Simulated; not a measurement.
# Si16Cl: the cost of one run

Program: an electronic-structure code. Level of theory: DFT PBE, scalar-relativistic, plane waves, PAW. These are calculated values, not measurements.

4 further runs of the same task are left out: 1 that didn't finish, 3 set aside as unsound or not needed. Runs told in other sessions of the task aren't counted.

**1. The structure to begin with**

It takes space group P1 (No. 1, triclinic). Conventional cell: a = 6.365 Å, b = 7.702 Å, c = 19.753 Å, α = 90.00°, β = 90.00°, γ = 90.00°. Around Si (site symmetry 1) lie 3 Si at 2.36 to 2.38 Å. Si (site symmetry 1) has 4 Si at 2.36 to 2.38 Å in its first shell of neighbours. Only part of the 17 independent sites is listed.

Coordinates:

```
Si Cl
1.0
     7.70216    0.00000    0.00000
     0.00000    6.36468    0.00000
     0.00000    0.00000   19.75254
Si Cl
16 1
Direct
  0.00000 0.93707 0.20251
  0.50000 0.93707 0.20251
  0.00000 0.56293 0.20251
  0.50000 0.56293 0.20251
  0.25000 0.43707 0.25879
  0.75000 0.43707 0.25879
  0.25000 0.06293 0.25879
  0.75000 0.06293 0.25879
  0.25000 0.93330 0.37206
  0.75000 0.93330 0.37206
  0.25000 0.56670 0.37206
  0.75000 0.56670 0.37206
  0.00000 0.42599 0.41780
  0.50000 0.42599 0.41780
  0.00000 0.07401 0.41780
  0.50000 0.07401 0.41780
  0.08333 0.42599 0.52124
```

This is the geometry of the first run shown, built on a cell relaxed beforehand with the same method.

**2. The scan**

Atoms count from 1 in the order of the input.

Cl is moved over the surface cell; relaxed at each place: the height of the adsorbate's atoms; substrate rigid; the origin of the map has the adsorbate above Si13.

First coordinate, position of Cl17 along the first surface vector, from above Si13: 6 values from 0.000 to 0.833, periodic. Second coordinate, position of Cl17 along the second surface vector, from above Si13: 6 values from 0.000 to 0.833, periodic.

Relaxed at each point: the height of the adsorbate's atoms; substrate rigid. Points are written as (first, second).

The two vectors of the plane (Å): (3.851, 0.000, 0.000); (0.000, 6.365, 0.000).

**3. Grid point (1/6, 0/6) of the map's two axes**

input.yaml reads:

```yaml
crystal:
  lattice:
    - [7.7021643869, 0.0, 0.0]
    - [0.0, 6.3646811531, 0.0]
    - [0.0, 0.0, 19.7525435111]
  atoms:
    - { symbol: Si, position: [0.0, 0.9370679262, 0.2025055658] }
    - { symbol: Si, position: [0.5, 0.9370679262, 0.2025055658] }
    - { symbol: Si, position: [0.0, 0.5629320738, 0.2025055658] }
    - { symbol: Si, position: [0.5, 0.5629320738, 0.2025055658] }
    - { symbol: Si, position: [0.25, 0.4370679262, 0.258787516] }
    - { symbol: Si, position: [0.75, 0.4370679262, 0.258787516] }
    - { symbol: Si, position: [0.25, 0.0629320738, 0.258787516] }
    - { symbol: Si, position: [0.75, 0.0629320738, 0.258787516] }
    - { symbol: Si, position: [0.25, 0.9333044689, 0.3720589473] }
    - { symbol: Si, position: [0.75, 0.9333044689, 0.3720589473] }
    - { symbol: Si, position: [0.25, 0.5666955311, 0.3720589473] }
    - { symbol: Si, position: [0.75, 0.5666955311, 0.3720589473] }
    - { symbol: Si, position: [0.0, 0.4259907554, 0.4177964983] }
    - { symbol: Si, position: [0.5, 0.4259907554, 0.4177964983] }
    - { symbol: Si, position: [0.0, 0.0740092446, 0.4177964983] }
    - { symbol: Si, position: [0.5, 0.0740092446, 0.4177964983] }
    - { symbol: Cl, position: [0.0833333333, 0.4259907554, 0.5212396878], spin: 1.0 }
basis:
  ecutwfc: 420
kpoints:
  mp_grid: { grid: [4, 4, 1] }
hamiltonian:
  xc: pbe
  pseudopotentials: { kind: paw, paw: { folder: soft_1 } }
scf:
  occupations: { method: gaussian, width: 0.05 }
output:
  forces: true
  eigenvalues: true
  populations: true
magnetization:
  spin_polarized: true
relax:
  adjacent_minimum: "off"
  f_tol: 0.025
  max_steps: 16
  constraints:
    - { sites: [0, 1, 2, 3, 4, 5, 6, 7, 8, 9, 10, 11, 12, 13, 14, 15] }
    - { sites: [16], fix: xy }
efield:
  axis: 3
  dipole_correction: true
  ramp_width: 0.04
```

Launch:

```sh
$ dft run input.yaml --threads 4 --pin off --max-ram 12288MiB --backend cpu --events-out ev --progress --plain --runs-dir out
```

Q: Estimate wall time and peak memory on 4 threads of Arm Neoverse V1, shared host.

About 3.7 min, with a peak of 1.9 GiB.
